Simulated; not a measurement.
# CH6AlNOZn: a spread of methods and bases

How do the results and run time of CH6AlNOZn respond when the settings are drawn wide?

The runs use an electronic-structure code, Gaussian basis; the settings change from run to run.

### Step 1. The relaxed structure

An earlier PBE0-D4 in a triple-zeta def2 set relaxation fixed the geometry.

SMILES `[CH3][Zn][O][AlH][NH2]`, 11 atoms, charge 0, spin multiplicity 1.

Atoms are counted from 1 here; the program's logs count them from 0.

Bond lengths: C1–Zn2 1.918 Å, C1–H6 1.092 Å, C1–H7 1.092 Å, C1–H8 1.092 Å, Zn2–O3 1.758 Å, O3–Al4 1.672 Å, Al4–N5 1.768 Å, Al4–H9 1.583 Å, N5–H10 1.007 Å, N5–H11 1.007 Å. Angles: Zn2–C1–H6 110.6°, Zn2–C1–H7 110.7°, Zn2–C1–H8 110.6°, H6–C1–H7 108.3°, H6–C1–H8 108.3°, H7–C1–H8 108.3°, C1–Zn2–O3 179.3°, Zn2–O3–Al4 166.3°, O3–Al4–N5 120.4°, O3–Al4–H9 122.1°, N5–Al4–H9 117.5°, Al4–N5–H10 125.6°, Al4–N5–H11 123.9°, H10–N5–H11 110.5°.

### Step 2. PBE/def2-TZVPD

Set apart from the defaults: a point charge of 1.00 e beside it, D3(BJ) dispersion, high accuracy.

in.yaml reads:

```yaml
crystal:
  periodic: [false, false, false]
  atoms:
    - {symbol: C, position_ang: [-2.026525, -1.918470, 1.702673]}
    - {symbol: Zn, position_ang: [-0.787598, -0.795926, 0.763089]}
    - {symbol: O, position_ang: [0.333682, 0.234461, -0.116027]}
    - {symbol: Al, position_ang: [1.621572, 1.172544, -0.624523]}
    - {symbol: N, position_ang: [1.595864, 1.941082, -2.216554]}
    - {symbol: H, position_ang: [-2.232887, -2.825884, 1.131657]}
    - {symbol: H, position_ang: [-2.970592, -1.395665, 1.868390]}
    - {symbol: H, position_ang: [-1.621054, -2.209377, 2.673713]}
    - {symbol: H, position_ang: [2.897496, 1.409599, 0.281126]}
    - {symbol: H, position_ang: [0.849262, 1.872087, -2.888163]}
    - {symbol: H, position_ang: [2.340779, 2.515549, -2.575382]}
basis:
  gaussian: {orbitals: def2-TZVPD, point_charges: [{charge: 1.00, position_ang: [6.734, 0.954, 0.678]}]}
hamiltonian: {xc: {name: PBE}, dispersion: d3bj}
accuracy: high
output: {forces: true}
```

Run with:

```
dft run in.yaml --threads 4 --pin off --events-out ev --progress --plain --max-ram 10444MiB
```

Standard output:

```text
Functional definition: PBE
  name "PBE"
  cite "Perdew, Burke & Ernzerhof, Phys. Rev. Lett. 77, 3865 (1996) doi:10.1103/PhysRevLett.77.3865"
  parent pbe
  parameter kappa = 0.804
  parameter beta = 0.06672455060314922
  exchange = pbe_x(kappa = kappa, mu = beta*pi^2/3)
  correlation = pbe_c(beta = beta)
4376 factors; integrals over basis functions are off by at most 1.6e-8 eV
mean field evaluation 1: about -59645.4364 eV, gradient 1.4e2 eV
mean field evaluation 2: about -59455.2685 eV, gradient 2.9e2 eV
mean field evaluation 4: about -59673.6973 eV, gradient 4.8e1 eV
mean field evaluation 8: about -59677.6858 eV, gradient 2.6e-1 eV
mean field evaluation 16: about -59677.6832 eV, gradient 4.1e-4 eV
mean field -59677.68315935 eV, -2193.1144051197 hartree, gradient 3.1e-8 eV, S^2 0.000000; 0 other end points of the search recorded, 0 dependent functions left out
the calculation of the forces begins
reference -59677.68316819 eV, -2193.1144054445 hartree; 35, 35 occupied and 227, 227 virtual orbitals, 4376 factors
Total energy: -59677.86170780 eV, -2193.1209666542 hartree
Atom 0 at    -2.026525    -1.918470     1.702673 Å, force     0.122031     0.084910    -0.069925 eV/Å
Atom 1 at    -0.787598    -0.795926     0.763089 Å, force    -0.401988    -0.301483     0.246263 eV/Å
Atom 2 at     0.333682     0.234461    -0.116027 Å, force     0.334922     0.166208    -0.084339 eV/Å
Atom 3 at     1.621572     1.172544    -0.624523 Å, force    -0.444095    -0.037734    -0.137925 eV/Å
Atom 4 at     1.595864     1.941082    -2.216554 Å, force     0.268937    -0.111383     0.329683 eV/Å
Atom 5 at    -2.232887    -2.825884     1.131657 Å, force    -0.020967    -0.170462    -0.141894 eV/Å
Atom 6 at    -2.970592    -1.395665     1.868390 Å, force    -0.171275     0.139359     0.011650 eV/Å
Atom 7 at    -1.621054    -2.209377     2.673713 Å, force     0.101406    -0.047284     0.197729 eV/Å
Atom 8 at     2.897496     1.409599     0.281126 Å, force     0.457218     0.008841     0.136241 eV/Å
Atom 9 at     0.849262     1.872087    -2.888163 Å, force    -0.314929    -0.030285    -0.269752 eV/Å
Atom 10 at     2.340779     2.515549    -2.575382 Å, force     0.237015     0.275453    -0.205124 eV/Å
Dipole moment:    -0.600681    -0.176231    -0.059570 e Å
```

It took 15 s on 4 threads of AMD EPYC 7B13, shared host; peak memory 1.7 GiB.

Largest force 0.560 eV/Å, dipole 3.02 D.

### Step 3. wB97X/cc-pVTZ-DK

Set apart from the defaults: atoms shaken by 0.15 Å.

in.yaml reads:

```yaml
crystal:
  periodic: [false, false, false]
  atoms:
    - {symbol: C, position_ang: [-2.246556, -2.200263, 1.814376]}
    - {symbol: Zn, position_ang: [-0.709658, -0.769757, 0.746952]}
    - {symbol: O, position_ang: [0.528948, 0.157057, -0.517277]}
    - {symbol: Al, position_ang: [1.794538, 0.976909, -0.783466]}
    - {symbol: N, position_ang: [1.758517, 1.981638, -2.060666]}
    - {symbol: H, position_ang: [-2.095663, -2.862015, 1.186293]}
    - {symbol: H, position_ang: [-3.027840, -1.075882, 1.978819]}
    - {symbol: H, position_ang: [-1.469329, -2.184595, 2.432808]}
    - {symbol: H, position_ang: [3.039107, 1.351266, 0.142076]}
    - {symbol: H, position_ang: [1.005811, 1.571434, -2.819334]}
    - {symbol: H, position_ang: [2.564264, 2.551651, -2.655482]}
basis:
  gaussian: {orbitals: cc-pVTZ-DK}
hamiltonian: {xc: {name: wB97X}}
```

Same command.

Standard output:

```text
Functional definition: wB97X
  name "wB97X"
  cite "Chai & Head-Gordon, J. Chem. Phys. 128, 084106 (2008) doi:10.1063/1.2834918"
  cite "Becke, J. Chem. Phys. 107, 8554 (1997) doi:10.1063/1.475007"
  parameter omega = 0.3/bohr
  parameter cx = 0.157706
  parameter cx1 = 0.726479
  parameter cx2 = 1.04760
  parameter cx3 = -5.70635
  parameter cx4 = 13.2794
  parameter css1 = -4.33879
  parameter css2 = 18.2308
  parameter css3 = -31.7430
  parameter css4 = 17.2901
  parameter cos1 = 2.37031
  parameter cos2 = -11.3995
  parameter cos3 = 6.58405
  parameter cos4 = -3.78132
  # The coefficients of nought are those of the uniform gas.
  exchange = spin_sum(e_x_unif_sr(omega)*poly(b97_u_x, 1 - cx, cx1, cx2, cx3, cx4)) + cx*exact_x_sr(omega)
      + exact_x_lr(omega)
  correlation = spin_sum(e_c_pw_same_spin*poly(b97_u_same, 1, css1, css2, css3, css4))
      + integral(e_c_pw_opposite_spin*poly(b97_u_opposite, 1, cos1, cos2, cos3, cos4))
1726 factors; their error is unknown
341 factors; integrals over basis functions are off by at most 1.7e-5 eV
mean field evaluation 1: about -60137.8592 eV, gradient 9.1e1 eV
mean field evaluation 2: about -60122.8778 eV, gradient 1.3e2 eV
mean field evaluation 4: about -60152.7284 eV, gradient 6.5e0 eV
mean field evaluation 8: about -60152.8149 eV, gradient 2.8e-1 eV
mean field evaluation 16: about -60152.9339 eV, gradient 2.8e-4 eV
mean field -60152.93387291 eV, -2210.5795467064 hartree, gradient 1.5e-5 eV, S^2 0.000000; 0 other end points of the search recorded, 0 dependent functions left out
reference -60152.93382438 eV, -2210.5795449230 hartree; 35, 35 occupied and 241, 241 virtual orbitals, 1726 factors
Total energy: -60152.93382438 eV, -2210.5795449230 hartree
Relativity: scalar
```

Wall time 8 s (4 threads of AMD EPYC 7B13, shared host); peak memory 0.83 GiB.

### Step 4. revPBE/pcseg-2

Set apart from the defaults: charge -1, multiplicity 2, atoms shaken by 0.08 Å, a grid of angular degree 23, finite nuclei, D3(BJ) with three-body dispersion.

in.yaml reads:

```yaml
crystal:
  periodic: [false, false, false]
  atoms:
    - {symbol: C, position_ang: [-2.179114, -1.879097, 1.667465]}
    - {symbol: Zn, position_ang: [-0.726480, -0.827397, 0.794036]}
    - {symbol: O, position_ang: [0.479930, 0.277319, -0.029133]}
    - {symbol: Al, position_ang: [1.503331, 1.127708, -0.417073]}
    - {symbol: N, position_ang: [1.617878, 2.102609, -2.284117]}
    - {symbol: H, position_ang: [-2.221558, -2.910969, 1.100408]}
    - {symbol: H, position_ang: [-2.964910, -1.380923, 1.897200]}
    - {symbol: H, position_ang: [-1.779747, -2.289028, 2.551104]}
    - {symbol: H, position_ang: [2.965044, 1.352024, 0.199166]}
    - {symbol: H, position_ang: [0.951092, 1.841925, -2.721989]}
    - {symbol: H, position_ang: [2.386925, 2.529229, -2.498170]}
basis:
  gaussian: {orbitals: pcseg-2, final_grid: {core_spheres: 8, valence_spheres: 7, degree: 23}, nuclear_model: gaussian}
total_charge: -1
magnetization: {spin_polarized: true, initial_magnetization: 1}
hamiltonian: {xc: {name: revPBE}, dispersion: d3bjatm}
output: {forces: true}
```

The command is unchanged.

Standard output:

```text
Functional definition: revPBE
  name "revPBE"
  cite "Zhang & Yang, Phys. Rev. Lett. 80, 890 (1998) doi:10.1103/PhysRevLett.80.890"
  cite "Perdew, Burke & Ernzerhof, Phys. Rev. Lett. 77, 3865 (1996) doi:10.1103/PhysRevLett.77.3865"
  parameter kappa = 1.245
  parameter beta = 0.06672455060314922
  exchange = pbe_x(kappa = kappa, mu = beta*pi^2/3)
  correlation = pbe_c(beta = beta)
1491 factors; their error is unknown
mean field evaluation 1: about -59656.3078 eV, gradient 8.8e1 eV
mean field evaluation 2: about -59467.5306 eV, gradient 2.0e2 eV
mean field evaluation 4: about -59678.4393 eV, gradient 3.1e1 eV
mean field evaluation 8: about -59683.2634 eV, gradient 7.0e-1 eV
mean field evaluation 16: about -59683.2121 eV, gradient 4.9e-3 eV
mean field evaluation 32: about -59683.1636 eV, gradient 2.4e0 eV
mean field -59683.21208821 eV, -2193.3175895075 hartree, gradient 4.5e-5 eV, S^2 0.751404; 4 other end points of the search recorded, 0 dependent functions left out
the calculation of the forces begins
reference -59683.21217248 eV, -2193.3175926044 hartree; 36, 35 occupied and 228, 229 virtual orbitals, 1491 factors
Total energy: -59683.64807435 eV, -2193.3336117028 hartree
Atom 0 at    -2.179114    -1.879097     1.667465 Å, force     5.545187    -4.909066    -3.164425 eV/Å
Atom 1 at    -0.726480    -0.827397     0.794036 Å, force    -0.136857    -0.372658     0.375404 eV/Å
Atom 2 at     0.479930     0.277319    -0.029133 Å, force   -14.186523   -11.612208     5.120965 eV/Å
Atom 3 at     1.503331     1.127708    -0.417073 Å, force    14.658030    13.251304    -7.708016 eV/Å
Atom 4 at     1.617878     2.102609    -2.284117 Å, force     4.776913    -0.590763    12.405616 eV/Å
Atom 5 at    -2.221558    -2.910969     1.100408 Å, force    -0.820437     1.760504     0.243109 eV/Å
Atom 6 at    -2.964910    -1.380923     1.897200 Å, force    -6.072251     3.164958     1.064109 eV/Å
Atom 7 at    -1.779747    -2.289028     2.551104 Å, force     1.010436    -0.194724     1.906734 eV/Å
Atom 8 at     2.965044     1.352024     0.199166 Å, force     0.361589     0.051885     0.256356 eV/Å
Atom 9 at     0.951092     1.841925    -2.721989 Å, force   -10.239268    -3.534389    -8.150586 eV/Å
Atom 10 at     2.386925     2.529229    -2.498170 Å, force     5.103180     2.985156    -2.349268 eV/Å
Dipole moment:    -0.199603    -0.148253    -0.047534 e Å
```

It took 4.7 s on 4 threads of AMD EPYC 7B13, shared host; peak memory 0.47 GiB.

Largest force 21.210 eV/Å, ⟨S²⟩ 0.751.

### Step 5. wB97X-V/cc-pVDZ

This run has coordinates scaled by 0.92, the search for lower states set to light.

in.yaml reads:

```yaml
crystal:
  periodic: [false, false, false]
  atoms:
    - {symbol: C, position_ang: [-1.864403, -1.764993, 1.566459]}
    - {symbol: Zn, position_ang: [-0.724590, -0.732252, 0.702041]}
    - {symbol: O, position_ang: [0.306988, 0.215704, -0.106745]}
    - {symbol: Al, position_ang: [1.491846, 1.078740, -0.574561]}
    - {symbol: N, position_ang: [1.468195, 1.785795, -2.039229]}
    - {symbol: H, position_ang: [-2.054256, -2.599813, 1.041124]}
    - {symbol: H, position_ang: [-2.732945, -1.284012, 1.718919]}
    - {symbol: H, position_ang: [-1.491370, -2.032627, 2.459816]}
    - {symbol: H, position_ang: [2.665696, 1.296831, 0.258636]}
    - {symbol: H, position_ang: [0.781321, 1.722320, -2.657110]}
    - {symbol: H, position_ang: [2.153517, 2.314305, -2.369351]}
basis:
  gaussian: {orbitals: cc-pVDZ}
hamiltonian: {xc: {name: wB97X-V}}
scf: {lower_state_search: light}
output: {forces: true}
```

Same command.

Standard output:

```text
Functional definition: wB97X-V
  name "wB97X-V"
  cite "Mardirossian & Head-Gordon, Phys. Chem. Chem. Phys. 16, 9904 (2014) doi:10.1039/C3CP54374A"
  cite "Becke, J. Chem. Phys. 107, 8554 (1997) doi:10.1063/1.475007"
  cite "Vydrov & Van Voorhis, J. Chem. Phys. 133, 244103 (2010) doi:10.1063/1.3521275"
  parameter omega = 0.3/bohr
  parameter cx = 0.167
  parameter cx1 = 0.603
  parameter cx2 = 1.194
  parameter css0 = 0.556
  parameter css1 = -0.257
  parameter cos0 = 1.219
  parameter cos1 = -1.850
  parameter b = 6.0
  parameter c = 0.01
  exchange = spin_sum(e_x_unif_sr(omega)*poly(b97_u_x, 1 - cx, cx1, cx2)) + cx*exact_x_sr(omega) + exact_x_lr(omega)
  correlation = spin_sum(e_c_pw_same_spin*poly(b97_u_same, css0, css1))
      + integral(e_c_pw_opposite_spin*poly(b97_u_opposite, cos0, cos1)) + vv10(b, c)
1310 factors; integrals over basis functions are off by at most 1.1e-3 eV
353 factors; integrals over basis functions are off by at most 1.4e-5 eV
mean field evaluation 1: about -59670.3132 eV, gradient 8.5e1 eV
mean field evaluation 2: about -59668.0416 eV, gradient 1.0e2 eV
mean field evaluation 4: about -59682.5702 eV, gradient 4.1e0 eV
mean field evaluation 8: about -59682.7303 eV, gradient 5.7e-1 eV
mean field evaluation 16: about -59682.7313 eV, gradient 9.2e-5 eV
mean field -59682.73131195 eV, -2193.2999213058 hartree, gradient 3.4e-5 eV, S^2 0.000000; 0 other end points of the search recorded, 0 dependent functions left out
the calculation of the forces begins
reference -59682.73130932 eV, -2193.2999212094 hartree; 35, 35 occupied and 98, 98 virtual orbitals, 1310 factors
Total energy: -59682.73130932 eV, -2193.2999212094 hartree
Atom 0 at    -1.864403    -1.764993     1.566459 Å, force     0.852294     0.762210    -0.625040 eV/Å
Atom 1 at    -0.724590    -0.732252     0.702041 Å, force    -1.152424    -1.036700     0.859595 eV/Å
Atom 2 at     0.306988     0.215704    -0.106745 Å, force    -2.510629    -1.265306    -0.160785 eV/Å
Atom 3 at     1.491846     1.078740    -0.574561 Å, force     4.065538     1.456927     1.456345 eV/Å
Atom 4 at     1.468195     1.785795    -2.039229 Å, force    -0.022473    -0.190224     0.362070 eV/Å
Atom 5 at    -2.054256    -2.599813     1.041124 Å, force    -0.883946    -3.690740    -2.241394 eV/Å
Atom 6 at    -2.732945    -1.284012     1.718919 Å, force    -3.840128     2.042515     0.710433 eV/Å
Atom 7 at    -1.491370    -2.032627     2.459816 Å, force     1.559088    -1.223506     3.936333 eV/Å
Atom 8 at     2.665696     1.296831     0.258636 Å, force     1.958714     0.351996     1.414177 eV/Å
Atom 9 at     0.781321     1.722320    -2.657110 Å, force    -4.075390    -0.351871    -3.716509 eV/Å
Atom 10 at     2.153517     2.314305    -2.369351 Å, force     4.049356     3.144699    -1.995225 eV/Å
Dipole moment:    -0.207298    -0.045375    -0.133204 e Å
```

Run time: 6.5 s. Hardware: 4 threads of AMD EPYC 7B13, shared host; peak memory 0.52 GiB.

Largest force 5.527 eV/Å, dipole 1.20 D.

### Step 6. r2SCAN0/6-31G*

This run has charge -1, multiplicity 2, a grid of angular degree 23.

in.yaml reads:

```yaml
crystal:
  periodic: [false, false, false]
  atoms:
    - {symbol: C, position_ang: [-2.026525, -1.918470, 1.702673]}
    - {symbol: Zn, position_ang: [-0.787598, -0.795926, 0.763089]}
    - {symbol: O, position_ang: [0.333682, 0.234461, -0.116027]}
    - {symbol: Al, position_ang: [1.621572, 1.172544, -0.624523]}
    - {symbol: N, position_ang: [1.595864, 1.941082, -2.216554]}
    - {symbol: H, position_ang: [-2.232887, -2.825884, 1.131657]}
    - {symbol: H, position_ang: [-2.970592, -1.395665, 1.868390]}
    - {symbol: H, position_ang: [-1.621054, -2.209377, 2.673713]}
    - {symbol: H, position_ang: [2.897496, 1.409599, 0.281126]}
    - {symbol: H, position_ang: [0.849262, 1.872087, -2.888163]}
    - {symbol: H, position_ang: [2.340779, 2.515549, -2.575382]}
basis:
  gaussian: {orbitals: "6-31G*", final_grid: {core_spheres: 8, valence_spheres: 7, degree: 23}}
total_charge: -1
magnetization: {spin_polarized: true, initial_magnetization: 1}
hamiltonian: {xc: {name: r2SCAN0}}
```

The command is unchanged.

Standard output:

```text
Functional definition: r2SCAN0
  name "r2SCAN0"
  cite "Bursch, Neugebauer, Ehlert & Grimme, J. Chem. Phys. 156, 134105 (2022) doi:10.1063/5.0086040"
  cite "Furness, Kaplan, Ning, Perdew & Sun, J. Phys. Chem. Lett. 11, 8208 (2020) doi:10.1021/acs.jpclett.0c02405"
  cite "Furness, Kaplan, Ning, Perdew & Sun, J. Phys. Chem. Lett. 11, 9248 (2020) doi:10.1021/acs.jpclett.0c03077"
  parent r2scan
  parameter a = 0.25
  parameter k0 = 0.174
  parameter k1 = 0.065
  parameter a1 = 4.9479
  exchange = (1 - a)*r2scan_x(k0 = k0, k1 = k1, a1 = a1) + a*exact_x
  correlation = r2scan_c
1087 factors; integrals over basis functions are off by at most 5.6e-4 eV
mean field evaluation 1: about -59667.7291 eV, gradient 4.4e1 eV
mean field evaluation 2: about -59654.7504 eV, gradient 7.3e1 eV
mean field evaluation 4: about -59675.1080 eV, gradient 2.9e0 eV
mean field evaluation 8: about -59675.3759 eV, gradient 3.0e-1 eV
mean field evaluation 16: about -59675.3778 eV, gradient 7.2e-3 eV
mean field evaluation 32: about -59675.3778 eV, gradient 7.6e-5 eV
mean field evaluation 64: about -59675.3610 eV, gradient 3.3e-1 eV
mean field evaluation 96: about -59675.0547 eV, gradient 3.4e-3 eV
mean field -59675.37776092 eV, -2193.0296832898 hartree, gradient 1.2e-5 eV, S^2 0.754457; 9 other end points of the search recorded, 0 dependent functions left out
reference -59675.37777990 eV, -2193.0296839874 hartree; 36, 35 occupied and 76, 77 virtual orbitals, 1087 factors
Total energy: -59675.37777990 eV, -2193.0296839874 hartree
```

It took 14 s on 4 threads of AMD EPYC 7B13, shared host; peak memory 0.46 GiB.

⟨S²⟩ 0.754.

### Step 7. wB97X-V/6-31G*

This run has unrestricted orbitals.

in.yaml: that of step 6 with these lines changed.

```diff
@@ -15,5 +15,4 @@
 basis:
-  gaussian: {orbitals: "6-31G*", final_grid: {core_spheres: 8, valence_spheres: 7, degree: 23}}
-total_charge: -1
-magnetization: {spin_polarized: true, initial_magnetization: 1}
-hamiltonian: {xc: {name: r2SCAN0}}
+  gaussian: {orbitals: "6-31G*"}
+magnetization: {spin_polarized: true, initial_magnetization: 0}
+hamiltonian: {xc: {name: wB97X-V}}
```

Launched as before.

Standard output:

```text
Functional definition: wB97X-V
  name "wB97X-V"
  cite "Mardirossian & Head-Gordon, Phys. Chem. Chem. Phys. 16, 9904 (2014) doi:10.1039/C3CP54374A"
  cite "Becke, J. Chem. Phys. 107, 8554 (1997) doi:10.1063/1.475007"
  cite "Vydrov & Van Voorhis, J. Chem. Phys. 133, 244103 (2010) doi:10.1063/1.3521275"
  parameter omega = 0.3/bohr
  parameter cx = 0.167
  parameter cx1 = 0.603
  parameter cx2 = 1.194
  parameter css0 = 0.556
  parameter css1 = -0.257
  parameter cos0 = 1.219
  parameter cos1 = -1.850
  parameter b = 6.0
  parameter c = 0.01
  exchange = spin_sum(e_x_unif_sr(omega)*poly(b97_u_x, 1 - cx, cx1, cx2)) + cx*exact_x_sr(omega) + exact_x_lr(omega)
  correlation = spin_sum(e_c_pw_same_spin*poly(b97_u_same, css0, css1))
      + integral(e_c_pw_opposite_spin*poly(b97_u_opposite, cos0, cos1)) + vv10(b, c)
1087 factors; integrals over basis functions are off by at most 5.6e-4 eV
269 factors; integrals over basis functions are off by at most 1.6e-5 eV
mean field evaluation 1: about -59664.0237 eV, gradient 5.5e1 eV
mean field evaluation 2: about -59658.7358 eV, gradient 6.9e1 eV
mean field evaluation 4: about -59674.8870 eV, gradient 2.6e0 eV
mean field evaluation 8: about -59675.0590 eV, gradient 2.9e-1 eV
mean field evaluation 16: about -59675.0593 eV, gradient 4.7e-5 eV
mean field -59675.05927880 eV, -2193.0179792880 hartree, gradient 4.7e-5 eV, S^2 0.000000; 0 other end points of the search recorded, 0 dependent functions left out
reference -59675.05927620 eV, -2193.0179791923 hartree; 35, 35 occupied and 77, 77 virtual orbitals, 1087 factors
Total energy: -59675.05927620 eV, -2193.0179791923 hartree
```

It took 6 s on 4 threads of AMD EPYC 7B13, shared host; peak memory 0.6 GiB.

⟨S²⟩ 0.000.

(Part 1 of 2 ends here.)
